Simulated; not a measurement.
# Al2Pt: response to strain, part 2 of 2

Aim: deform Al2Pt (zz strain of -2 %) and compute stress, forces and field gradients with LAPW, PAW and all-electron datasets made for the crystal.

DFT LDA; a database cell (COD). «Crystal datasets» are all-electron PAW datasets made for this crystal.

## 5. All-electron PAW on datasets made for the crystal

input.yaml reads:

```yaml
crystal:
  lattice:
    - [0.0, 2.955, 2.8959]
    - [2.955, 0.0, 2.8959]
    - [2.955, 2.955, 0.0]
  atoms:
    - { symbol: Al, position: [0.25, 0.25, 0.25] }
    - { symbol: Al, position: [0.75, 0.75, 0.75] }
    - { symbol: Pt, position: [0.0, 0.0, 0.0] }
kpoints:
  mp_grid: { grid: [12, 12, 12] }
scf:
  occupations: { method: fermi_dirac, width: 0.08 }
hamiltonian:
  xc: lda
  pseudopotentials: { kind: all_electron, datasets: crystal }
output:
  forces: true
  stress: true
  eigenvalues: true
  efg: { contact_densities: true }
```

The run is started by

```console
> dft run input.yaml --threads 1 --pin off --max-ram 4096MiB --backend cpu --events-out ev --progress --plain --runs-dir out
```

Log:

```text
hamiltonian.pseudopotentials.datasets: crystal makes datasets for this crystal and solves the spheres of its atoms anew in each pass: cutoff 260.0 eV, the density's 1040.0 eV; for an error of 0.50 meV an atom under PBE, 1.5 meV for the cell; an energy difference from a run of another recipe may be off by several times the error for the cell, under r2SCAN by more, where some 0.1 meV an atom stays at smaller errors; Al in spheres of 1.164 Å, 3 of its electrons in bands, 8 on its site; Pt in spheres of 1.376 Å, 10 of its electrons in bands, 8 on its site; only band paths and densities of states list, in semicore columns, the levels of the semicore shells that are solved separately: 2s of Al, 2p of Al, 5s of Pt, 5p of Pt
Pt: output.efg is read without spin–orbit coupling, which moves field gradients at and beside such atoms by some per cent and up to a factor of two; PAW files take it under magnetization.noncollinear and magnetization.spin_orbit
Engine: dft
Pseudopotentials: kind: all_electron
Pseudopotential: Al, paw, valence charge 11, recommended cutoff 260 eV (normal), Koelling and Harmon's equation, gaussian nucleus
Pseudopotential: Pt, paw, valence charge 18, recommended cutoff 260 eV (normal), Koelling and Harmon's equation, gaussian nucleus
Functional definition: SPW92
  exchange = slater_x
  correlation = pw_c
Crystal: 3 atoms, lattice volume = 50.574 Å³
Basis set: ecut = 260 eV, 515 PW (Γ)
Bands: 12, of which v1, the nominal top of the filled ones, is band 8 counted from 1 (7 counted from 0)
Symmetry: 16 space group operations
Space group: I4/mmm (ITA 139), of the structure as read, at distance tolerance 3.7e-5 Å
k-points: 163 of 1728
Non-local potential: Al, projectors of the file, l = 0: 1, l = 1: 1
Non-local potential: Pt, projectors of the file, l = 0: 1, l = 1: 1, l = 2: 2
PAW form: soft (Blöchl's): semilocal exchange-correlation on the pseudo side does not see the compensation charge
PAW one-centre angular grid: Al, 110 points (default); XC on its mesh's 1949 points in the sphere
PAW one-centre angular grid: Pt, 590 points (default); XC on its mesh's 1817 points in the sphere
Initial density: superposition of atomic densities (neutral atoms: chi_scale 0, normalization atom)
Initial wavefunctions: pseudopotential atomic-orbital guess
Functional: x = slater, c = lda
iter 1 solved again at ethr=2.22e-2 eV; its pass at ethr=1.00e-1 eV (dr2=3.55e0 eV) is discarded
SCF iter   1: F=—  HF=-513849.020711 eV  |F-HF|=—  |Δ(HF+E_count)|=         —  Δρ=8.96e-2  dr2=4.01e0  ethr=2.22e-2  ⟨swp⟩=2.2  Hψ=11786  notcnv=0
preconditioner: auto → Kerker (q_TF=auto, 2.252 Å⁻¹)  [metal: Δε(μ)=0.027 eV  Ē_g=8.192 eV  σ=0.080 eV  W_gap=0.08  n_scr=14 (ndim 8)  ℏωp=20.9 eV  f_vac=0.000  D(μ)=1.36/eV (n_scr^D=14)]
SCF iter   2: F=—  HF=-513848.366527 eV  |F-HF|=—  |Δ(HF+E_count)|=   6.54e-1  Δρ=3.61e-2  dr2=5.78e-1  ethr=2.22e-2  ⟨swp⟩=2.0  Hψ=3912  notcnv=0
SCF iter   3: F=—  HF=-513848.143127 eV  |F-HF|=—  |Δ(HF+E_count)|=   2.23e-1  Δρ=8.80e-3  dr2=7.43e-2  ethr=3.61e-3  ⟨swp⟩=3.1  Hψ=4487  notcnv=0  defer=2
SCF iter   4: F=—  HF=-513848.151606 eV  |F-HF|=—  |Δ(HF+E_count)|=   8.48e-3  Δρ=3.07e-3  dr2=8.96e-3  ethr=4.64e-4  ⟨swp⟩=3.2  Hψ=6105  notcnv=0  defer=8
SCF iter   5: F=—  HF=-513848.151877 eV  |F-HF|=—  |Δ(HF+E_count)|=   2.70e-4  Δρ=1.52e-3  dr2=1.25e-3  ethr=5.60e-5  ⟨swp⟩=3.0  Hψ=3704  notcnv=0  defer=2
iter 6 solved again at ethr=5.90e-7 eV; its pass at ethr=7.78e-6 eV (dr2=9.43e-5 eV) is discarded
SCF iter   6: F=—  HF=-513848.151782 eV  |F-HF|=—  |Δ(HF+E_count)|=   9.45e-5  Δρ=3.21e-4  dr2=9.44e-5  ethr=5.90e-7  ⟨swp⟩=2.0  Hψ=8426  notcnv=0  defer=4
SCF iter   7: F=—  HF=-513848.151783 eV  |F-HF|=—  |Δ(HF+E_count)|=   6.88e-7  Δρ=1.78e-4  dr2=2.04e-5  ethr=5.90e-7  ⟨swp⟩=2.0  Hψ=3330  notcnv=0  defer=3
SCF iter   8: F=—  HF=-513848.151781 eV  |F-HF|=—  |Δ(HF+E_count)|=   1.51e-6  Δρ=4.66e-5  dr2=1.38e-6  ethr=1.27e-7  ⟨swp⟩=2.9  Hψ=3589  notcnv=0
SCF iter   9: F=-513848.151781 eV  HF=-513848.151781 eV  |F-HF|=2.83e-8  |Δ(HF+E_count)|=   2.20e-7  Δρ=9.00e-6  dr2=4.50e-8  ethr=8.65e-9  ⟨swp⟩=2.8  Hψ=3556  notcnv=0
SCF 1 converged in 9 iterations: F = -513848.151780 eV  dr2 = 4.50e-8
  Residual-converged pass: ⟨swp⟩=4.0  Hψ=5203  notcnv=0  max |occ|·‖R‖ = 6.4e-6 eV (tolerance 6.5e-6 eV)  dr2=4.97e-8  dr2_onsite=2.16e-8  max |Δocc| = 4.1e-9
SCF converged after 9 iterations
Free energy (F): -513848.151780 eV
Harris-Foulkes:  -513848.151780 eV  (|F-HF|=2.83e-8)
Internal energy: -513848.126547 eV  (E = F + TS)
E sigma→0 (E₀):  -513848.139164 eV
Entropy (-TS):   -0.025233 eV (-8.411 meV/atom)
Past the cutoff: the bands carry plane waves up to 1.75 times it, of which those up to 1.5 times it add -0.000375 eV an atom, each by itself; the spheres take 0.000197 eV an atom off the energy for waves past 1.75 times it
By the cutoff:   a pressure is off by up to 0.007 GPa (1.2 times the spheres' own share and the shells' term, over an atom's volume, and 0.004 GPa: a bound that held against runs at twice the plane waves)
Past the cutoffs: a stress includes 0.0015 GPa for waves and charges beyond them, in addition to the slope of what the spheres take
In the spheres:  the bands' charges fall short by 1.1e-6 e at most (sound up to 1e-3), those of shells solved beside the bands by 2.2e-7 e (sound up to 5e-4)
Fermi energy:    14.327060 eV
--- Per-component energies (eV) ---
  The terms above E_closure are by the made datasets' own strengths, without shells solved beside the bands.
--- Forces (eV/Å), atoms counted from 1 ---
  atom   1  Al     0.00000000    -0.00000000     0.00000000
  atom   2  Al     0.00000000    -0.00000000     0.00000000
  atom   3  Pt    -0.00000000     0.00000000     0.00000000
  max |Σ_I F_I| component: 1.04e-17 eV/Å
--- Stress (GPa, compression-positive) ---
       -1.727155       0.000000       0.000000
        0.000000      -1.727155       0.000000
        0.000000       0.000000      -0.214351
  P = ⅓ Tr σ = -1.2229 GPa (-12.229 kbar)
  It holds what live shells' own plane waves past their cutoff add
--- PAW observables at the nuclei: V_zz in 10²¹ V/m², potentials from the cell's mean, atoms counted from 1 ---
  atom   1  Al V_zz =    -0.057039   η = 0.0000   by run symmetry: allowed
            electrostatic potential = -1231.677853 V   contact ρ = 9990.930087 e/Å³
  atom   2  Al V_zz =    -0.057039   η = 0.0000   by run symmetry: allowed
            electrostatic potential = -1231.677853 V   contact ρ = 9990.930087 e/Å³
  atom   3  Pt V_zz =    +1.820526   η = 0.0000   by run symmetry: allowed
            electrostatic potential = -16108.290124 V   contact ρ = 12031486.054885 e/Å³
--- Band table (eV; the first three rows and the last of 163) ---
  k-point 0: bands = ["3.9373", "9.1163", "9.1474", "9.1474", "10.4777", "10.5616", "17.2768", "18.1001", "18.1001", "18.2454"]
  k-point 1: bands = ["4.0347", "9.0761", "9.1635", "9.1799", "10.4672", "10.5483", "16.8134", "17.5120", "17.8356", "17.9213"]
  k-point 2: bands = ["4.3220", "8.9246", "9.2499", "9.2638", "10.4525", "10.5239", "15.0799", "17.2469", "17.3284", "17.7751"]
  k-point 162: bands = ["7.9325", "8.0212", "8.5818", "10.4463", "10.4463", "10.8620", "11.0199", "12.6051", "12.6051", "17.3930"]
```

Run time: 7.4 s. Hardware: 1 thread of AMD EPYC 9R45 (Zen 5), shared host; peak memory 0.71 GiB.

Read from it: pressure -1.22 GPa; no gap; Vzz Al1 -0.06 (η = 0.00), Pt3 1.82 (η = 0.00) (10²¹ V/m²).

## 6. Side by side

Stress (GPa, compression positive):

```
          method     xx     yy     zz    yz    xz    xy
            LAPW  -1.72  -1.72  -0.21  0.00  0.00  0.00
             PAW  -1.73  -1.73  -0.22  0.00  0.00  0.00
crystal datasets  -1.73  -1.73  -0.21  0.00  0.00  0.00
```

```
          method  pressure (GPa)  Vzz Al1 (10²¹ V/m²)  Vzz Pt3 (10²¹ V/m²)  SCF cycles, by the record's count
            LAPW           -1.22                    –                    –                                  7
             PAW           -1.23                -0.06                 1.78                                  7
crystal datasets           -1.22                -0.06                 1.82                                  9
```

## 7. Results

This closing draws on all 2 parts.

```
                                 quantity                                              value
                                 pressure  LAPW -1.22, PAW -1.23, crystal datasets -1.22 GPa
largest shear or deviatoric stress (LAPW)                                           1.01 GPa
```

What this shows: The largest part of the stress beyond the pressure is 1.01 GPa in size, in the zz component; the atoms are carried along and not relaxed. No run of the undeformed cell stands beside it, so pressure and stress hold what the given cell had before the change, as far as its symmetry allows. PAW: stress within 0.01 GPa of LAPW. Crystal datasets: stress within 0.01 GPa of LAPW. Spin-orbit coupling is left out, though the cell holds Pt; in elements this heavy it can shift bands and gaps by tenths of an eV.
